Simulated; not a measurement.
# Ge: a listed cell, distorted in several ways, part 2 of 2

Aim: see how energy, forces, stress and gap of Ge answer to moves of single atoms, further strains and shifts, swapped elements. Nothing is relaxed unless a step says so.

DFT PBE, scalar-relativistic, plane waves, PAW. The steps go on from the part before.

### 5 Variant: symmetry.detect false, ecutrho_ratio 6, occupations.width 0.15

Input file input.yaml:

```yaml
crystal:
  lattice:
    - [3.8449580156, 0.10221827, -0.2398551506]
    - [-1.8339553893, 3.3809553647, 0.2398516327]
    - [-0.395962677, 0.2286024522, 6.1213190113]
  atoms:
    - { symbol: Ge, position: [0.6718063369, 0.3462266321, 0.0648933064] }
    - { symbol: Ge, position: [0.3155778867, 0.6663891444, 0.5639394683] }
    - { symbol: Ge, position: [0.6663891444, 0.3155778867, 0.4360605317] }
    - { symbol: Ge, position: [0.3462266321, 0.6718063369, 0.9351066936] }
  symmetry: { detect: false }
basis:
  ecutwfc: 420
  ecutrho_ratio: 6
kpoints:
  mp_grid: { grid: [10, 10, 6] }
hamiltonian:
  xc: pbe
scf:
  occupations: { method: gaussian, width: 0.15 }
output:
  forces: true
  eigenvalues: true
  stress: true
```

Command:

```sh
$ dft run input.yaml --threads 1 --pin off --max-ram 1331MiB --backend cpu --events-out ev --progress --plain --runs-dir out
```

Standard output, shortened:

```text
Warning: RAYON_NUM_THREADS=1 ignored (pool sized by the plan → 1); use --threads N
[...]
Pseudopotentials: kind: paw
Pseudopotential: Ge, paw, valence charge 14, recommended cutoff 420 eV (normal), Ge.paw
Functional definition: PBE
[...]
Crystal: 4 atoms, lattice volume = 80.281 Å³
Basis set: ecut = 420 eV, 1589 PW (Γ), exchange–correlation on 64×64×108 points (8 copies of the dense FFT grid, shifted against one another)
Bands: 34, of which v1, the nominal top of the filled ones, is band 28 counted from 1 (27 counted from 0)
Symmetry: 1 space group operations
k-points: 304 of 600 (time reversal used)
[...]
SCF iter   1: F=—  HF=-17178.421408 eV  |F-HF|=—  |Δ(HF+E_count)|=         —  Δρ=1.08e-3  dr2=1.12e-3  ethr=1.77e-3  ⟨swp⟩=5.2  Hψ=38846  notcnv=0
[...]
SCF iter   8: F=-17178.419315 eV  HF=-17178.419315 eV  |F-HF|=6.11e-8  |Δ(HF+E_count)|=   3.80e-8  Δρ=7.73e-6  dr2=2.95e-8  ethr=1.79e-10  ⟨swp⟩=4.3  Hψ=32726  notcnv=0
[...]
SCF converged after 8 iterations
Free energy (F): -17178.419315 eV
[...]
E sigma→0 (E₀):  -17178.416832 eV
Entropy (-TS):   -0.004967 eV (-1.242 meV/atom)
Fermi energy:    10.204234 eV
[...]
--- Forces (eV/Å), atoms counted from 1 ---
  atom   1  Ge     3.01756883    -1.71256846    -0.88194061
  atom   2  Ge     1.22718099    -0.73807488    -1.12587288
  atom   3  Ge    -1.25285341     0.69360203     1.12586915
  atom   4  Ge    -2.99188808     1.75703359     0.88193662
[...]
--- Stress (GPa, compression-positive) ---
       15.847317      -4.068587       9.067988
       -4.068587      11.148609      -5.235275
        9.067988      -5.235275      27.338001
  P = ⅓ Tr σ = 18.1113 GPa (181.113 kbar)
--- Band table (eV; the first three rows and the last of 304) ---
[...]
```

Wall time 32 s (1 thread of an x86-64 CPU, shared host); peak memory 0.88 GiB.

```csv
run,ending,energy change,pressure (GPa),gap (eV),force (eV/Å),cycles,time
step 4,converged,0,18.1,0.00,3.58,6,22 s
variant,converged,0.0 meV/atom (σ→0),18.1,0.00,3.58,8,32 s
```

Changing the use of symmetry, numerical grids and smearing hardly moves the energy: 0.0 meV/atom.

### 6 One atom moved

What differs from the listed cell: atom 2 (Ge) moved by 0.04 Å.

Input file input.yaml:

```yaml
crystal:
  lattice:
    - [3.9975858431, 0.0, 0.0]
    - [-1.9987929216, 3.462010894, 0.0]
    - [0.0, 0.0, 6.59937795]
  atoms:
    - { symbol: Ge, position: [0.6666666667, 0.3333333333, 0.06290125] }
    - { symbol: Ge, position: [0.3255118814, 0.671346028, 0.5612965533] }
    - { symbol: Ge, position: [0.6666666667, 0.3333333333, 0.43709875] }
    - { symbol: Ge, position: [0.3333333333, 0.6666666667, 0.93709875] }
basis:
  ecutwfc: 420
kpoints:
  mp_grid: { grid: [12, 12, 6] }
hamiltonian:
  xc: pbe
scf:
  occupations: { method: gaussian, width: 0.1 }
output:
  forces: true
  stress: true
  eigenvalues: true
  populations: true
```

Command:

```sh
$ dft run input.yaml --threads 1 --pin off --max-ram 1331MiB --backend cpu --events-out ev --progress --plain --runs-dir out
```

Standard output, shortened:

```text
Warning: RAYON_NUM_THREADS=1 ignored (pool sized by the plan → 1); use --threads N
[...]
[... 3 set-up lines as earlier in the session ...]
[...]
Crystal: 4 atoms, lattice volume = 91.333 Å³
Basis set: ecut = 420 eV, 1763 PW (Γ), exchange–correlation on 54×54×90 points (8 copies of the dense FFT grid, shifted against one another)
Bands: 34, of which v1, the nominal top of the filled ones, is band 28 counted from 1 (27 counted from 0)
[... 2 set-up lines as earlier in the session ...]
k-points: 436 of 864 (time reversal used)
[...]
SCF iter   1: F=—  HF=-17179.819687 eV  |F-HF|=—  |Δ(HF+E_count)|=         —  Δρ=1.15e-3  dr2=1.45e-3  ethr=1.77e-3  ⟨swp⟩=5.6  Hψ=56528  notcnv=0
[...]
SCF iter   7: F=-17179.817791 eV  HF=-17179.817791 eV  |F-HF|=2.75e-9  |Δ(HF+E_count)|=   2.00e-8  Δρ=2.86e-6  dr2=3.79e-9  ethr=1.79e-10  ⟨swp⟩=7.0  Hψ=52024  notcnv=0
[...]
SCF converged after 7 iterations
Free energy (F): -17179.817791 eV
[...]
E sigma→0 (E₀):  -17179.817497 eV
Entropy (-TS):   -0.000589 eV (-0.147 meV/atom)
Fermi energy:    8.552579 eV
[...]
--- Forces (eV/Å), atoms counted from 1 ---
  atom   1  Ge     0.01412604    -0.00545163    -0.00525084
  atom   2  Ge     0.43666895    -0.16434464     0.15410110
  atom   3  Ge    -0.42256578     0.15885594    -0.07239603
  atom   4  Ge    -0.02822945     0.01094046    -0.07645445
[...]
--- Stress (GPa, compression-positive) ---
        2.863906       0.554375       0.397973
        0.554375       3.291546      -0.147250
        0.397973      -0.147250       2.691583
  P = ⅓ Tr σ = 2.9490 GPa (29.490 kbar)
--- Band table (eV; the first three rows and the last of 436) ---
[...]
--- Löwdin populations: 4 sites ---
  site symbol       q [e]
     0     Ge     13.9809
     1     Ge     13.9791
     2     Ge     13.9792
     3     Ge     13.9808
  spilling = 0.001428 (of n_electrons = 56.000000)
```

Run time: 55 s. Hardware: 1 thread of an x86-64 CPU, shared host; peak memory 1.1 GiB.

Per atom:

```csv
atom,Löwdin electrons
Ge1,13.98
Ge2,13.98
Ge3,13.98
Ge4,13.98
```

### 7 One element swapped, cell strained: Ge → Sn, first probe

Against the listed cell: Sn takes all sites of Ge, and lengths are scaled by 1.095 as a first guess of the size; strain xx, yy, zz, yz, xz, xy = +2.3, +2.3, -6.7, +0.0, +0.0, +0.0 %; atoms moved by 0.25 Å root mean square, at most 0.25 Å.

Input file input.yaml:

```yaml
crystal:
  lattice:
    - [4.4760221137, 0.0, 0.0]
    - [-2.2380110569, 3.8763488584, 0.0]
    - [0.0, 0.0, 6.7388313853]
  atoms:
    - { symbol: Sn, position: [0.6666666667, 0.3333333333, 0.1007836083] }
    - { symbol: Sn, position: [0.3333333333, 0.6666666667, 0.6007836083] }
    - { symbol: Sn, position: [0.6666666667, 0.3333333333, 0.3992163917] }
    - { symbol: Sn, position: [0.3333333333, 0.6666666667, 0.8992163917] }
basis:
  ecutwfc: 420
kpoints:
  mp_grid: { grid: [6, 6, 4] }
hamiltonian:
  xc: pbe
scf:
  occupations: { method: gaussian, width: 0.1 }
output:
  forces: true
  stress: true
  eigenvalues: true
```

Command:

```sh
$ dft run input.yaml --threads 1 --pin off --max-ram 1331MiB --backend cpu --events-out ev --progress --plain --runs-dir out
```

Standard output, shortened:

```text
Warning: RAYON_NUM_THREADS=1 ignored (pool sized by the plan → 1); use --threads N
[...]
[... 1 set-up line as earlier in the session ...]
Pseudopotential: Sn, paw, valence charge 14, recommended cutoff 420 eV (normal), Sn.paw
[... 1 set-up line as earlier in the session ...]
[...]
Crystal: 4 atoms, lattice volume = 116.923 Å³
Basis set: ecut = 420 eV, 2261 PW (Γ), exchange–correlation on 60×60×96 points (8 copies of the dense FFT grid, shifted against one another)
Bands: 34, of which v1, the nominal top of the filled ones, is band 28 counted from 1 (27 counted from 0)
Symmetry: 24 space group operations
Space group: P63/mmc (ITA 194), of the structure as read, at distance tolerance 4.9e-5 Å
k-points: 21 of 144
[...]
SCF iter   1: F=—  HF=-24085.506245 eV  |F-HF|=—  |Δ(HF+E_count)|=         —  Δρ=1.88e-3  dr2=3.96e-3  ethr=1.77e-3  ⟨swp⟩=6.8  Hψ=3595  notcnv=0  defer=1
[...]
SCF iter   6: F=-24085.507995 eV  HF=-24085.507995 eV  |F-HF|=1.77e-8  |Δ(HF+E_count)|=   2.42e-7  Δρ=6.30e-6  dr2=5.68e-8  ethr=1.79e-10  ⟨swp⟩=9.9  Hψ=3573  notcnv=0
[...]
SCF converged after 6 iterations
Free energy (F): -24085.507995 eV
[...]
E sigma→0 (E₀):  -24085.504686 eV
Entropy (-TS):   -0.006618 eV (-1.654 meV/atom)
Fermi energy:    10.094743 eV
[...]
--- Forces (eV/Å), atoms counted from 1 ---
  atom   1  Sn     0.00000000    -0.00000000   -21.88226832
  atom   2  Sn    -0.00000000     0.00000000   -21.88226832
  atom   3  Sn     0.00000000    -0.00000000    21.88226832
  atom   4  Sn     0.00000000     0.00000000    21.88226832
[...]
--- Stress (GPa, compression-positive) ---
       -0.174210       0.000000       0.000000
        0.000000      -0.174210       0.000000
        0.000000       0.000000     122.356775
  P = ⅓ Tr σ = 40.6695 GPa (406.695 kbar)
--- Band table (eV; the first three rows and the last of 21) ---
[...]
```

It took 2.2 s on 1 thread of an x86-64 CPU, shared host; peak memory 0.46 GiB.

### 8 One atom moved

What differs from the listed cell: atom 4 (Ge) moved by 0.15 Å.

Input file input.yaml:

```yaml
crystal:
  lattice:
    - [3.9975858431, 0.0, 0.0]
    - [-1.9987929216, 3.462010894, 0.0]
    - [0.0, 0.0, 6.59937795]
  atoms:
    - { symbol: Ge, position: [0.6666666667, 0.3333333333, 0.06290125] }
    - { symbol: Ge, position: [0.3333333333, 0.6666666667, 0.56290125] }
    - { symbol: Ge, position: [0.6666666667, 0.3333333333, 0.43709875] }
    - { symbol: Ge, position: [0.3375981682, 0.7042488708, 0.9442039651] }
basis:
  ecutwfc: 420
kpoints:
  mp_grid: { grid: [12, 12, 6] }
hamiltonian:
  xc: pbe
scf:
  occupations: { method: gaussian, width: 0.1 }
output:
  forces: true
  stress: true
  eigenvalues: true
  populations: true
```

Command:

```sh
$ dft run input.yaml --threads 1 --pin off --max-ram 1331MiB --backend cpu --events-out ev --progress --plain --runs-dir out
```

Standard output:

```text
Warning: RAYON_NUM_THREADS=1 ignored (pool sized by the plan → 1); use --threads N
[... 8 set-up lines as earlier in the session ...]
Crystal: 4 atoms, lattice volume = 91.333 Å³
Basis set: ecut = 420 eV, 1763 PW (Γ), exchange–correlation on 54×54×90 points (8 copies of the dense FFT grid, shifted against one another)
Bands: 34, of which v1, the nominal top of the filled ones, is band 28 counted from 1 (27 counted from 0)
[... 2 set-up lines as earlier in the session ...]
k-points: 436 of 864 (time reversal used)
[... 6 set-up lines as earlier in the session ...]
SCF iter   1: F=—  HF=-17179.694263 eV  |F-HF|=—  |Δ(HF+E_count)|=         —  Δρ=1.14e-3  dr2=1.46e-3  ethr=1.77e-3  ⟨swp⟩=5.7  Hψ=56724  notcnv=0
preconditioner: auto → Kerker (q_TF=auto, 2.515 Å⁻¹)  [metal: Δε(μ)=0.061 eV  Ē_g=22.576 eV  σ=0.100 eV  W_gap=0.33  n_scr=22 (ndim 8)  ℏωp=29.1 eV  f_vac=0.072  D(μ)=0.13/eV (n_scr^D=0)]
SCF iter   2: F=—  HF=-17179.692552 eV  |F-HF|=—  |Δ(HF+E_count)|=   1.71e-3  Δρ=9.74e-4  dr2=8.51e-4  ethr=2.60e-6  ⟨swp⟩=2.0  Hψ=27047  notcnv=0
SCF iter   3: F=—  HF=-17179.692381 eV  |F-HF|=—  |Δ(HF+E_count)|=   1.71e-4  Δρ=5.80e-4  dr2=4.29e-4  ethr=1.52e-6  ⟨swp⟩=2.0  Hψ=22971  notcnv=0
SCF iter   4: F=—  HF=-17179.692430 eV  |F-HF|=—  |Δ(HF+E_count)|=   4.84e-5  Δρ=2.59e-4  dr2=5.41e-5  ethr=7.66e-7  ⟨swp⟩=2.0  Hψ=26461  notcnv=0
SCF iter   5: F=—  HF=-17179.692274 eV  |F-HF|=—  |Δ(HF+E_count)|=   1.55e-4  Δρ=8.77e-5  dr2=6.55e-6  ethr=9.65e-8  ⟨swp⟩=2.0  Hψ=26405  notcnv=0
SCF iter   6: F=—  HF=-17179.692276 eV  |F-HF|=—  |Δ(HF+E_count)|=   1.62e-6  Δρ=2.73e-5  dr2=7.87e-7  ethr=1.17e-8  ⟨swp⟩=2.0  Hψ=26467  notcnv=0
SCF iter   7: F=—  HF=-17179.692276 eV  |F-HF|=—  |Δ(HF+E_count)|=   3.08e-8  Δρ=1.87e-5  dr2=3.29e-7  ethr=1.41e-9  ⟨swp⟩=2.0  Hψ=26454  notcnv=0
SCF iter   8: F=—  HF=-17179.692276 eV  |F-HF|=—  |Δ(HF+E_count)|=   1.01e-7  Δρ=8.79e-6  dr2=1.19e-7  ethr=5.87e-10  ⟨swp⟩=2.0  Hψ=26283  notcnv=0
```

Wall time 57 s (1 thread of an x86-64 CPU, shared host).

The run hit its time limit, so its numbers aren't used.

### 9 Summary of results

What follows sums up all 2 parts.

| step | case | energy (meV/atom) | pressure (GPa) | largest force (eV/Å) | gap on the mesh (eV) |
| --- | --- | --- | --- | --- | --- |
|  | listed cell, run earlier | 0 | 2.9 | 0.01 | 0.00 |
| 2 | one atom moved | +11.1 | 3.0 | 1.00 | 0.00 |
| 3 | a change within a subgroup | +578.6 | 9.5 | 10.41 | 0.00 |
| 4 | a distortion of lower symmetry | +353.0* | 18.1 | 3.58 | 0.00 |
| 6 | one atom moved | +2.8 | 2.9 | 0.49 | 0.00 |
| 8 | one atom moved | timeout |  |  |  |

Energies are counted from the listed cell, with the smearing taken to zero; a star marks another k mesh, which can shift energies by itself, so starred rows don't rank against the others. A gap of 0.00 means none on the mesh at this level.

**Reading.** The listed cell carries 2.9 GPa and forces up to 0.01 eV/Å at this level, so it is not this functional's equilibrium. The costliest is step 3, at 579 meV/atom. Among the distorted cells of the listed formula and level the largest force, 10.41 eV/Å, acts on Ge3 in step 3. The distorted cells of the listed formula and level show no gap on the mesh.

Counted by bands, a gap of 0.02 to 0.03 eV stays open on the mesh in 2 runs that read as metallic: the smearing reaches across it. Real Ge has a narrow gap, which semilocal functionals close or nearly close; near the undistorted cell a metallic reading is the functional's, not the solid's.
